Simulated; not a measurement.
# TlI: from bands to localised orbitals, part 2 of 4

Aim: build maximally localised Wannier functions for TlI from several sets of trial orbitals, and check spreads and centres, and how well the models interpolate the bands. Plan: PBE, anion s p, 4×4×4; PBE, anion s p, 4×4×2; PBE, anion s p, 6×6×4; PBE, anion p, 4×4×4; PBE, all s p, disentangled, 4×4×4; PBE, cation s and anion p, disentangled, 4×4×4; r2SCAN, anion s p, 4×4×4; r2SCAN, all s p, disentangled, 4×4×4; r2SCAN, cation s and anion p, disentangled, 4×4×4 (level, trial orbitals, Wannier mesh).

Plane waves, PAW; no spin-orbit coupling unless a run is so named. Earlier steps stand in the parts before.

## 5. PBE, anion p, 4×4×4

input.yaml

```yaml
crystal:
  lattice:
    - [2.2872052395, -6.4211158992, 0.0]
    - [2.2872052395, 6.4211158992, 0.0]
    - [0.0, 0.0, 5.2016215219]
  atoms:
    - { symbol: Tl, position: [0.6039909166, 0.3960090834, 0.25] }
    - { symbol: Tl, position: [0.3960090834, 0.6039909166, 0.75] }
    - { symbol: I, position: [0.8624956118, 0.1375043882, 0.25] }
    - { symbol: I, position: [0.1375043882, 0.8624956118, 0.75] }
kpoints:
  mp_grid: { grid: [6, 6, 4] }
  band_path:
    path:
      - [[0.0, 0.0, 0.0], [-0.5, 0.5, 0.0], [-0.2817197141843, 0.7182802858157, 0.0]]
      - [[0.2817197141843, 0.2817197141843, 0.0], [0.0, 0.0, 0.0], [0.0, 0.0, 0.5], [0.2817197141843, 0.2817197141843, 0.5]]
      - [[-0.2817197141843, 0.7182802858157, 0.5], [-0.5, 0.5, 0.5], [-0.5, 0.5, 0.0]]
      - [[0.0, 0.0, 0.0], [-1.952594602663e-17, 0.5, 0.0], [-1.952594602663e-17, 0.5, 0.5], [0.0, 0.0, 0.5], [-0.5, 0.5, 0.5]]
    npoints: 10
hamiltonian:
  xc: pbe
scf:
  occupations: { method: fixed }
  n_extra_bands: 6
output:
  forces: false
  stress: false
  eigenvalues: true
  wannier:
    kmesh: [4, 4, 4]
    projections: [{ species: I, l: p, shell: 5 }]
    minimise: true
    write_hr: true
    conv_tol: 1.0e-08
    max_iter: 3000
```

Launch:

```sh
$ dft run input.yaml --threads 4 --pin off --max-ram 3686MiB --backend cpu --events-out ev --progress --plain --runs-dir out
```

Log:

```text
Warning: RAYON_NUM_THREADS=4 ignored (pool sized by the plan → 4); use --threads N
scf.n_extra_bands = 6 over 30 filled bands (N_el = 60.0): the run solves 36 bands
[... 9 set-up lines as earlier in the session ...]
Crystal: 4 atoms, lattice volume = 152.786 Å³
Basis set: ecut = 420 eV, 3019 PW (Γ)
Bands: 36, of which v1, the nominal top of the filled ones, is band 30 counted from 1 (29 counted from 0)
[... 2 set-up lines as earlier in the session ...]
k-points: 39 of 144
[... 8 set-up lines as earlier in the session ...]
SCF iter   1: F=—  HF=-37916.694945 eV  |F-HF|=—  |Δ(HF+E_count)|=         —  Δρ=7.54e-4  dr2=1.41e-3  ethr=1.77e-3  ⟨swp⟩=5.5  Hψ=4793  notcnv=0  defer=154
preconditioner: auto → Resta (q_TF=auto, 2.335 Å⁻¹)  ε∞=3.7  [insulator: Δε(μ)=2.324 eV  Ē_g=11.485 eV  n_scr=30 (ndim 8)  ℏωp=19.0 eV  f_vac=0.033  ε∞_Penn≈3.7]
SCF iter   2: F=—  HF=-37916.691670 eV  |F-HF|=—  |Δ(HF+E_count)|=   3.28e-3  Δρ=4.42e-4  dr2=4.59e-4  ethr=2.35e-6  ⟨swp⟩=2.8  Hψ=3041  notcnv=0  defer=156
SCF iter   3: F=—  HF=-37916.691747 eV  |F-HF|=—  |Δ(HF+E_count)|=   7.74e-5  Δρ=1.80e-4  dr2=6.26e-5  ethr=7.66e-7  ⟨swp⟩=2.6  Hψ=2574  notcnv=0  defer=156
SCF iter   4: F=—  HF=-37916.691787 eV  |F-HF|=—  |Δ(HF+E_count)|=   4.03e-5  Δρ=6.54e-5  dr2=1.04e-5  ethr=1.04e-7  ⟨swp⟩=2.0  Hψ=1646  notcnv=0  defer=147
SCF iter   5: F=—  HF=-37916.691792 eV  |F-HF|=—  |Δ(HF+E_count)|=   4.82e-6  Δρ=2.04e-5  dr2=7.08e-7  ethr=1.73e-8  ⟨swp⟩=2.0  Hψ=2114  notcnv=0  defer=152
SCF iter   6: F=-37916.691792 eV  HF=-37916.691792 eV  |F-HF|=3.22e-8  |Δ(HF+E_count)|=   1.67e-7  Δρ=4.41e-6  dr2=3.26e-8  ethr=1.67e-10  ⟨swp⟩=9.1  Hψ=6754  notcnv=0
SCF 1 converged in 6 iterations: F = -37916.691792 eV  dr2 = 3.26e-8
NSCF: frozen V_eff on 114 k-points
NSCF: frozen V_eff on 25 k-points
the Wannier pass solved 25 of the 64 points of its mesh, and has the states at the others by symmetry: states obtained by the crystal's operations at points that were solved too leave a residual of 3.82e-13 eV (read by the count's bands and the next), within 1.67e-5 eV
SCF converged after 6 iterations
Free energy (F): -37916.691792 eV
Harris-Foulkes:  -37916.691792 eV  (|F-HF|=3.22e-8)
Internal energy: -37916.691792 eV  (E = F + TS)
E sigma→0 (E₀):  -37916.691792 eV
Fermi energy:    5.762781 eV
--- Per-component energies (eV) ---
  E_band       = -809.777624
  E_kinetic    = 1041.129771
  E_local      = -5950.064459  (includes V_loc(G=0)·N_el)
  E_nonlocal   = 453.959763
  E_hartree    = 2779.519887
  E_xc         = -718.389019
  E_vxc        = -541.724905  (∫ρ·V_xc dr)
  E_paw        = -29956.750230  (= ΣΔE_a)
  E_vpaw       = -1372.114068  (= ΣTr[D̂ρ^β])
  E_aug_tail   = 0.000068  (compensation charges beyond the density's cutoff)
  E_ewald      = -5566.097573
  E_smearing   = -0.000000  (= −TS)
  E_closure    = -0.000000  (closes the sum)
  Σ components = -37916.691792   (vs F -37916.691792, Δ=0.00e0)
--- Band table (eV; the first three rows and the last of 39) ---
  k-point 0: bands = ["-37.9849", "-37.9848", "-37.9831", "-37.9827", "-37.9823", "-37.9823", "-37.9765", "-37.9764", "-37.9762", "-37.9761", "-5.9819", "-5.6427", "-4.4223", "-4.3759", "-4.3287", "-4.3175", "-4.3118", "-4.2911", "-4.2861", "-4.2788", "-4.2126", "-4.1196", "1.3410", "1.8970", "3.0590", "3.4942", "4.6200", "4.6814", "4.7017", "5.0991", "10.4278", "10.5863", "10.8029", "10.9813", "11.6251", "12.0615"]
  k-point 1: bands = ["-37.9849", "-37.9848", "-37.9830", "-37.9828", "-37.9823", "-37.9823", "-37.9765", "-37.9764", "-37.9762", "-37.9761", "-5.8789", "-5.6321", "-4.4086", "-4.3743", "-4.3434", "-4.3329", "-4.3038", "-4.2867", "-4.2841", "-4.2777", "-4.2363", "-4.1744", "1.0679", "1.1948", "3.1812", "4.3203", "4.7903", "4.8622", "5.0153", "5.2321", "9.3099", "10.1055", "10.1450", "10.6198", "11.0393", "11.6648"]
  k-point 2: bands = ["-37.9848", "-37.9848", "-37.9829", "-37.9829", "-37.9823", "-37.9823", "-37.9764", "-37.9764", "-37.9761", "-37.9761", "-5.6947", "-5.6947", "-4.3817", "-4.3817", "-4.3504", "-4.3504", "-4.2826", "-4.2826", "-4.2758", "-4.2758", "-4.2637", "-4.2637", "0.7930", "0.7930", "3.7898", "3.7898", "5.0134", "5.0134", "5.7628", "5.7628", "8.7604", "8.7604", "9.7319", "9.7319", "11.4748", "11.4748"]
  k-point 38: bands = ["-37.9848", "-37.9848", "-37.9829", "-37.9829", "-37.9823", "-37.9823", "-37.9764", "-37.9764", "-37.9761", "-37.9761", "-5.6453", "-5.6453", "-4.3726", "-4.3726", "-4.3400", "-4.3400", "-4.3185", "-4.3185", "-4.2848", "-4.2848", "-4.2818", "-4.2818", "0.3790", "0.3790", "4.9393", "4.9393", "5.1056", "5.1056", "5.7111", "5.7111", "8.1377", "8.1377", "10.1872", "10.1872", "10.5040", "10.5040"]
Wannier search: line search 1 of at most 3000: gauge-dependent spread (as the search counts it) 0.7937883 Å², largest recent change 3.0e-2 Å² and fall left 2.9e-5 Å² against conv_tol 1.0e-8 Å², 0 stops escaped
```

Run time: 14 s. Hardware: 4 threads of Arm Neoverse N1, shared host; peak memory 0.58 GiB.

wannier.win, as written (k points left out):

```
! dft wannier90 interface
! projections by site (counted from 0) and shell: 2 5P, 3 5P
! states of the run's bands (counted from 1): 25-30
! their least projectability: 0.4309
num_bands = 6
num_wann  = 6
num_iter  = 2000
conv_tol = 1e-8
conv_window = 5
guiding_centres = true
write_hr = true

begin unit_cell_cart
Ang
  2.2872052395  -6.4211158992  0.0
  2.2872052395  6.4211158992  0.0
  0.0  0.0  5.2016215219
end unit_cell_cart

begin atoms_frac
Tl  0.6039909166  0.3960090834  0.25
Tl  0.3960090834  0.6039909166  0.75
I  0.8624956118  0.1375043882  0.25
I  0.1375043882  0.8624956118  0.75
end atoms_frac

mp_grid = 4 4 4
```

wannier.win names the bands that the functions span: 25-30 (counted from 1; 30 are filled).

The head of wannier.spreads.toml:

```toml
omega_i_ang2 = 25.664725052437603
omega_d_ang2 = 0.0291598249133011
omega_od_ang2 = 0.7645766542833321
omega_total_ang2 = 26.458461531634235
least_projectability = 0.4309114010536549
b_vectors_match_mmn = true
n_iter = 8
converged = true
rejected_fitted_steps = 0
```

The functions (centres in Å, on-site energies from the top of the filled bands):

| n | x | y | z | spread (Å²) | on-site (eV) | nearest atoms | distance (Å) |
| --- | --- | --- | --- | --- | --- | --- | --- |
| 1 | 2.287 | -4.732 | 1.300 | 4.460 | -1.322 | I3 | 0.08 |
| 2 | 2.287 | -4.751 | 1.300 | 4.218 | -1.315 | I3 | 0.10 |
| 3 | 2.287 | -4.358 | 1.300 | 4.551 | -1.290 | I3 | 0.30 |
| 4 | 2.287 | 4.732 | 3.901 | 4.460 | -1.322 | I4 | 0.08 |
| 5 | 2.287 | 4.751 | 3.901 | 4.218 | -1.315 | I4 | 0.10 |
| 6 | 2.287 | 4.358 | 3.901 | 4.551 | -1.290 | I4 | 0.30 |

Interpolated bands at the corners of the path, eV from the top of the filled bands:

| point | e1 | e2 | e3 | e4 | e5 | e6 |
| --- | --- | --- | --- | --- | --- | --- |
| Γ | -2.79 | -2.36 | -1.23 | -1.17 | -1.15 | -0.75 |
| Y | -1.84 | -1.77 | -1.64 | -0.79 | -0.76 | -0.39 |
| C_0 | -1.83 | -1.28 | -1.10 | -0.95 | -0.65 | -0.34 |
| Σ_0 | -1.83 | -1.28 | -1.10 | -0.95 | -0.65 | -0.34 |
| Γ | -2.79 | -2.36 | -1.23 | -1.17 | -1.15 | -0.75 |
| Z | -2.06 | -2.06 | -0.84 | -0.84 | -0.09 | -0.09 |
| A_0 | -2.84 | -2.84 | -1.71 | -1.71 | -0.95 | -0.95 |
| E_0 | -2.84 | -2.84 | -1.71 | -1.71 | -0.95 | -0.95 |
| T | -0.91 | -0.91 | -0.74 | -0.74 | -0.14 | -0.14 |
| Y | -1.84 | -1.77 | -1.64 | -0.79 | -0.76 | -0.39 |
| Γ | -2.79 | -2.36 | -1.23 | -1.17 | -1.15 | -0.75 |
| S | -1.65 | -1.32 | -1.20 | -1.00 | -0.85 | -0.32 |
| R | -2.63 | -2.63 | -2.28 | -2.28 | -0.86 | -0.86 |
| Z | -2.06 | -2.06 | -0.84 | -0.84 | -0.09 | -0.09 |
| T | -0.91 | -0.91 | -0.74 | -0.74 | -0.14 | -0.14 |

Along the path each interpolated band stays within 0.04, 0.04, 0.03, 0.03, 0.06, 0.06 eV of the nearest computed level, from the lowest band up.

## 6. PBE, all s p, disentangled, 4×4×4

Edit input.yaml of step 5 so:

```diff
@@ -23,3 +23,3 @@
   occupations: { method: fixed }
-  n_extra_bands: 6
+  n_extra_bands: 16
 output:
@@ -30,3 +30,7 @@
     kmesh: [4, 4, 4]
-    projections: [{ species: I, l: p, shell: 5 }]
+    projections:
+      - { species: I, l: s, shell: 5 }
+      - { species: I, l: p, shell: 5 }
+      - { species: Tl, l: s, shell: 6 }
+      - { species: Tl, l: p, shell: 6 }
     minimise: true
@@ -35 +39,6 @@
     max_iter: 3000
+    disentanglement: { window: [-20.24, 24.1], frozen_window: [-2.24, 9.6] }
+  write_density: true
+  write_potential: true
+  elf: true
+  volumetric_format: npy
```

Launch:

```sh
$ dft run input.yaml --threads 4 --pin off --max-ram 3686MiB --backend cpu --events-out ev --progress --plain --runs-dir out
```

Log:

```text
Warning: RAYON_NUM_THREADS=4 ignored (pool sized by the plan → 4); use --threads N
scf.n_extra_bands = 16 over 30 filled bands (N_el = 60.0): the run solves 46 bands
[... 9 set-up lines as earlier in the session ...]
Crystal: 4 atoms, lattice volume = 152.786 Å³
Basis set: ecut = 420 eV, 3019 PW (Γ)
Bands: 46, of which v1, the nominal top of the filled ones, is band 30 counted from 1 (29 counted from 0)
[... 2 set-up lines as earlier in the session ...]
k-points: 39 of 144
[... 8 set-up lines as earlier in the session ...]
SCF iter   1: F=—  HF=-37916.694594 eV  |F-HF|=—  |Δ(HF+E_count)|=         —  Δρ=7.67e-4  dr2=1.58e-3  ethr=1.77e-3  ⟨swp⟩=5.2  Hψ=6019  notcnv=0  defer=534
preconditioner: auto → Resta (q_TF=auto, 2.335 Å⁻¹)  ε∞=2.6  [insulator: Δε(μ)=2.324 eV  Ē_g=15.011 eV  n_scr=30 (ndim 8)  ℏωp=19.0 eV  f_vac=0.033  ε∞_Penn≈2.6]
SCF iter   2: F=—  HF=-37916.691654 eV  |F-HF|=—  |Δ(HF+E_count)|=   2.94e-3  Δρ=4.25e-4  dr2=3.61e-4  ethr=2.63e-6  ⟨swp⟩=2.5  Hψ=3380  notcnv=0  defer=546
SCF iter   3: F=—  HF=-37916.691728 eV  |F-HF|=—  |Δ(HF+E_count)|=   7.41e-5  Δρ=1.98e-4  dr2=6.36e-5  ethr=6.02e-7  ⟨swp⟩=2.2  Hψ=2285  notcnv=0  defer=545
SCF iter   4: F=—  HF=-37916.691787 eV  |F-HF|=—  |Δ(HF+E_count)|=   5.88e-5  Δρ=5.24e-5  dr2=6.62e-6  ethr=1.06e-7  ⟨swp⟩=2.0  Hψ=2204  notcnv=0  defer=535
SCF iter   5: F=—  HF=-37916.691792 eV  |F-HF|=—  |Δ(HF+E_count)|=   5.52e-6  Δρ=1.88e-5  dr2=5.44e-7  ethr=1.10e-8  ⟨swp⟩=2.3  Hψ=2224  notcnv=0  defer=539
SCF iter   6: F=-37916.691792 eV  HF=-37916.691792 eV  |F-HF|=3.21e-8  |Δ(HF+E_count)|=  2.55e-10  Δρ=4.76e-6  dr2=2.87e-8  ethr=1.67e-10  ⟨swp⟩=15.2  Hψ=11922  notcnv=0
SCF 1 converged in 6 iterations: F = -37916.691792 eV  dr2 = 2.87e-8
NSCF: frozen V_eff on 114 k-points
NSCF: frozen V_eff on 25 k-points
the Wannier pass solved 25 of the 64 points of its mesh, and has the states at the others by symmetry: states obtained by the crystal's operations at points that were solved too leave a residual of 3.03e-13 eV (read by the count's bands and the next), within 1.67e-5 eV
NSCF: frozen V_eff on 25 k-points
the Wannier pass solved 25 of the 64 points of its mesh, and has the states at the others by symmetry: states obtained by the crystal's operations at points that were solved too leave a residual of 4.61e-13 eV (read by the count's bands and the next), within 1.67e-5 eV
NSCF: frozen V_eff on 25 k-points
the Wannier pass solved 25 of the 64 points of its mesh, and has the states at the others by symmetry: states obtained by the crystal's operations at points that were solved too leave a residual of 4.91e-13 eV (read by the count's bands and the next), within 1.67e-5 eV
SCF converged after 6 iterations
Free energy (F): -37916.691792 eV
Harris-Foulkes:  -37916.691792 eV  (|F-HF|=3.21e-8)
Internal energy: -37916.691792 eV  (E = F + TS)
E sigma→0 (E₀):  -37916.691792 eV
Fermi energy:    5.762770 eV
--- Per-component energies (eV) ---
  E_band       = -809.779046
  E_kinetic    = 1041.129380
  E_local      = -5950.065014  (includes V_loc(G=0)·N_el)
  E_nonlocal   = 453.959640
  E_hartree    = 2779.520868
  E_xc         = -718.388969
  E_vxc        = -541.724859  (∫ρ·V_xc dr)
  E_paw        = -29956.750194  (= ΣΔE_a)
  E_vpaw       = -1372.114453  (= ΣTr[D̂ρ^β])
  E_aug_tail   = 0.000068  (compensation charges beyond the density's cutoff)
  E_ewald      = -5566.097573
  E_smearing   = -0.000000  (= −TS)
  E_closure    = -0.000000  (closes the sum)
  Σ components = -37916.691792   (vs F -37916.691792, Δ=0.00e0)
--- Band table (eV; the first three rows and the last of 39) ---
  k-point 0: bands = ["-37.9850", "-37.9849", "-37.9832", "-37.9828", "-37.9824", "-37.9824", "-37.9766", "-37.9765", "-37.9763", "-37.9762", "-5.9819", "-5.6427", "-4.4223", "-4.3758", "-4.3287", "-4.3175", "-4.3118", "-4.2911", "-4.2861", "-4.2788", "-4.2126", "-4.1195", "1.3410", "1.8970", "3.0590", "3.4942", "4.6200", "4.6814", "4.7017", "5.0991", "10.4278", "10.5863", "10.8029", "10.9813", "11.6251", "12.0615", "12.2336", "12.6593", "12.9564", "14.4746", "15.1650", "15.4815", "15.5622", "15.7637", "15.8260", "16.8124"]
  k-point 1: bands = ["-37.9850", "-37.9849", "-37.9831", "-37.9829", "-37.9824", "-37.9824", "-37.9765", "-37.9765", "-37.9763", "-37.9762", "-5.8789", "-5.6320", "-4.4085", "-4.3742", "-4.3434", "-4.3329", "-4.3038", "-4.2867", "-4.2840", "-4.2776", "-4.2363", "-4.1744", "1.0679", "1.1948", "3.1812", "4.3203", "4.7903", "4.8622", "5.0153", "5.2321", "9.3099", "10.1055", "10.1449", "10.6198", "11.0393", "11.6648", "12.2146", "13.5866", "13.9799", "15.6101", "16.0297", "16.1039", "16.5332", "16.6438", "17.0977", "17.2437"]
  k-point 2: bands = ["-37.9849", "-37.9849", "-37.9830", "-37.9830", "-37.9824", "-37.9824", "-37.9765", "-37.9765", "-37.9762", "-37.9762", "-5.6947", "-5.6947", "-4.3816", "-4.3816", "-4.3504", "-4.3504", "-4.2826", "-4.2826", "-4.2758", "-4.2758", "-4.2636", "-4.2636", "0.7930", "0.7930", "3.7898", "3.7898", "5.0134", "5.0134", "5.7628", "5.7628", "8.7605", "8.7605", "9.7319", "9.7319", "11.4748", "11.4748", "13.9887", "13.9887", "14.9056", "14.9056", "16.5442", "16.5442", "16.7097", "16.7097", "17.1609", "17.1609"]
  k-point 38: bands = ["-37.9849", "-37.9849", "-37.9830", "-37.9830", "-37.9824", "-37.9824", "-37.9765", "-37.9765", "-37.9762", "-37.9762", "-5.6453", "-5.6453", "-4.3725", "-4.3725", "-4.3400", "-4.3400", "-4.3185", "-4.3185", "-4.2848", "-4.2848", "-4.2817", "-4.2817", "0.3790", "0.3790", "4.9393", "4.9393", "5.1056", "5.1056", "5.7111", "5.7111", "8.1377", "8.1377", "10.1872", "10.1872", "10.5040", "10.5040", "13.8577", "13.8577", "14.4241", "14.4241", "14.6182", "14.6182", "15.8376", "15.8376", "18.4469", "18.4469"]
Wannier search: line search 1 of at most 3000: gauge-dependent spread (as the search counts it) 100.1678582 Å², largest recent change 3.0e1 Å² and fall left 2.3e1 Å² against conv_tol 1.0e-8 Å², 0 stops escaped
```

It took 56 s on 4 threads of Arm Neoverse N1, shared host; peak memory 0.73 GiB.

wannier.win, as written (k points left out):

```
! dft wannier90 interface
! projections by site (counted from 0) and shell: 2 5S, 3 5S, 2 5P, 3 5P, 0 6S, 1 6S, 0 6P, 1 6P
! states of the run's bands (counted from 1): 1-12, 23-66
num_bands = 56
num_wann  = 16
num_iter  = 2000
conv_tol = 1e-8
conv_window = 5
dis_win_min = -20.24
dis_win_max = 24.1
dis_froz_min = -2.24
dis_froz_max = 9.6
dis_num_iter = 10000
guiding_centres = true
write_hr = true

begin unit_cell_cart
Ang
  2.2872052395  -6.4211158992  0.0
  2.2872052395  6.4211158992  0.0
  0.0  0.0  5.2016215219
end unit_cell_cart

begin atoms_frac
Tl  0.6039909166  0.3960090834  0.25
Tl  0.3960090834  0.6039909166  0.75
I  0.8624956118  0.1375043882  0.25
I  0.1375043882  0.8624956118  0.75
end atoms_frac

mp_grid = 4 4 4
```

The windows are typed on the program's own energy scale, on which the last band filled by count tops at 5.85 eV.

The head of wannier.spreads.toml:

```toml
omega_i_ang2 = 32.57413958941925
omega_d_ang2 = 0.013759506936570548
omega_od_ang2 = 4.043605670871635
omega_total_ang2 = 36.631504767227455
least_projectability = 2.724199575954338e-6
b_vectors_match_mmn = true
n_iter = 62
converged = true
rejected_fitted_steps = 2
dis_converged = true
dis_n_iter = 286
dis_n_moved = 2
dis_level_miss = 0.01403152891924362
```

The functions (centres in Å, on-site energies from the top of the filled bands):

| n | x | y | z | spread (Å²) | on-site (eV) | nearest atoms | distance (Å) |
| --- | --- | --- | --- | --- | --- | --- | --- |
| 1 | 2.287 | -8.134 | -1.300 | 1.902 | -0.295 | I4 | 0.05 |
| 2 | 2.287 | 8.134 | 1.301 | 1.902 | -0.295 | I3 | 0.05 |
| 3 | 2.287 | -4.648 | 1.300 | 1.963 | -0.668 | I3 | 0.01 |
| 4 | 0.000 | -3.537 | 1.300 | 2.454 | 6.967 | I3 I3 | 2.55 |
| 5 | 2.287 | -4.734 | 1.300 | 2.007 | -0.605 | I3 | 0.08 |
| 6 | 2.287 | 4.648 | 3.901 | 1.963 | -0.668 | I4 | 0.01 |
| 7 | 4.574 | 3.537 | 3.901 | 2.454 | 6.967 | I4 I4 | 2.55 |
| 8 | 2.287 | 4.734 | 3.901 | 2.007 | -0.605 | I4 | 0.08 |
| 9 | 1.699 | -0.968 | 1.532 | 2.504 | 1.994 | Tl1 | 0.73 |
| 10 | 2.875 | 0.968 | 4.133 | 2.504 | 1.994 | Tl2 | 0.73 |
| 11 | 2.287 | -1.276 | 0.625 | 2.475 | 2.334 | Tl1 | 0.68 |
| 12 | 2.875 | -0.968 | 1.532 | 2.504 | 1.994 | Tl1 | 0.73 |
| 13 | 2.287 | -1.978 | 1.495 | 2.507 | 1.924 | Tl1 | 0.67 |
| 14 | 2.287 | 1.276 | 3.226 | 2.475 | 2.334 | Tl2 | 0.68 |
| 15 | 1.699 | 0.968 | 4.133 | 2.504 | 1.994 | Tl2 | 0.73 |
| 16 | 2.287 | 1.978 | 4.096 | 2.507 | 1.924 | Tl2 | 0.67 |

The largest hoppings ⟨m, 0|H|n, R⟩, one of each Hermitian pair (moduli):

| m | n | R | distance (Å) | |t| (eV) |
| --- | --- | --- | --- | --- |
| 9 | 13 | 0 0 0 | 1.17 | 2.107 |
| 10 | 16 | 0 0 0 | 1.17 | 2.107 |
| 12 | 13 | 0 0 0 | 1.17 | 2.107 |
| 15 | 16 | 0 0 0 | 1.17 | 2.107 |
| 14 | 16 | 0 0 0 | 1.12 | 2.095 |
| 11 | 13 | 0 0 0 | 1.12 | 2.095 |
| 14 | 15 | 0 0 0 | 1.12 | 1.994 |
| 11 | 12 | 0 0 0 | 1.12 | 1.994 |
| 10 | 14 | 0 0 0 | 1.12 | 1.994 |
| 9 | 11 | 0 0 0 | 1.12 | 1.994 |
| 9 | 12 | 0 0 0 | 1.18 | 1.840 |
| 10 | 15 | 0 0 0 | 1.18 | 1.840 |
| 8 | 16 | 0 0 0 | 2.76 | 1.580 |
| 5 | 13 | 0 0 0 | 2.76 | 1.580 |

Interpolated bands at the corners of the path, eV from the top of the filled bands (the lowest 8 left out):

| point | e9 | e10 | e11 | e12 | e13 | e14 | e15 | e16 |
| --- | --- | --- | --- | --- | --- | --- | --- | --- |
| Γ | 4.84 | 4.85 | 5.22 | 5.80 | 6.05 | 6.44 | 6.95 | 8.51 |
| Y | 2.56 | 4.22 | 4.53 | 5.77 | 5.86 | 6.65 | 7.07 | 9.92 |
| C_0 | 2.35 | 2.42 | 2.55 | 3.42 | 4.54 | 6.32 | 9.08 | 9.10 |
| Σ_0 | 2.35 | 2.42 | 2.55 | 3.42 | 4.54 | 6.32 | 9.08 | 9.10 |
| Γ | 4.84 | 4.85 | 5.22 | 5.80 | 6.05 | 6.44 | 6.95 | 8.51 |
| Z | 2.91 | 2.91 | 3.93 | 3.93 | 5.91 | 5.91 | 9.44 | 9.44 |
| A_0 | 3.50 | 3.50 | 5.44 | 5.44 | 6.71 | 6.71 | 8.25 | 8.25 |
| E_0 | 3.50 | 3.50 | 5.44 | 5.44 | 6.71 | 6.71 | 8.25 | 8.25 |
| T | 2.29 | 2.29 | 4.53 | 4.53 | 5.03 | 5.03 | 8.76 | 8.76 |
| Y | 2.56 | 4.22 | 4.53 | 5.77 | 5.86 | 6.65 | 7.07 | 9.92 |
| Γ | 4.84 | 4.85 | 5.22 | 5.80 | 6.05 | 6.44 | 6.95 | 8.51 |
| S | 2.40 | 2.56 | 2.65 | 3.35 | 4.25 | 6.33 | 9.14 | 9.43 |
| R | 3.67 | 3.67 | 5.07 | 5.07 | 6.73 | 6.73 | 8.80 | 8.80 |
| Z | 2.91 | 2.91 | 3.93 | 3.93 | 5.91 | 5.91 | 9.44 | 9.44 |
| T | 2.29 | 2.29 | 4.53 | 4.53 | 5.03 | 5.03 | 8.76 | 8.76 |

Along the path each interpolated band stays within 0.01, 0.01, 0.01, 0.02, 0.02, 0.01, 0.02, 0.02, 0.23, 0.23, 0.29, 0.36 and so on, 1.63 at most for the rest, eV of the nearest computed level, from the lowest band up; bands outside the frozen window needn't match, and between the mesh's points a coarse mesh lets the others stray too.

Misses of an eV or more mean that the model does not follow those bands.

The least projectability is 0.00: some state is hardly reached by the trial orbitals.

(Part 2 of 4 ends here.)
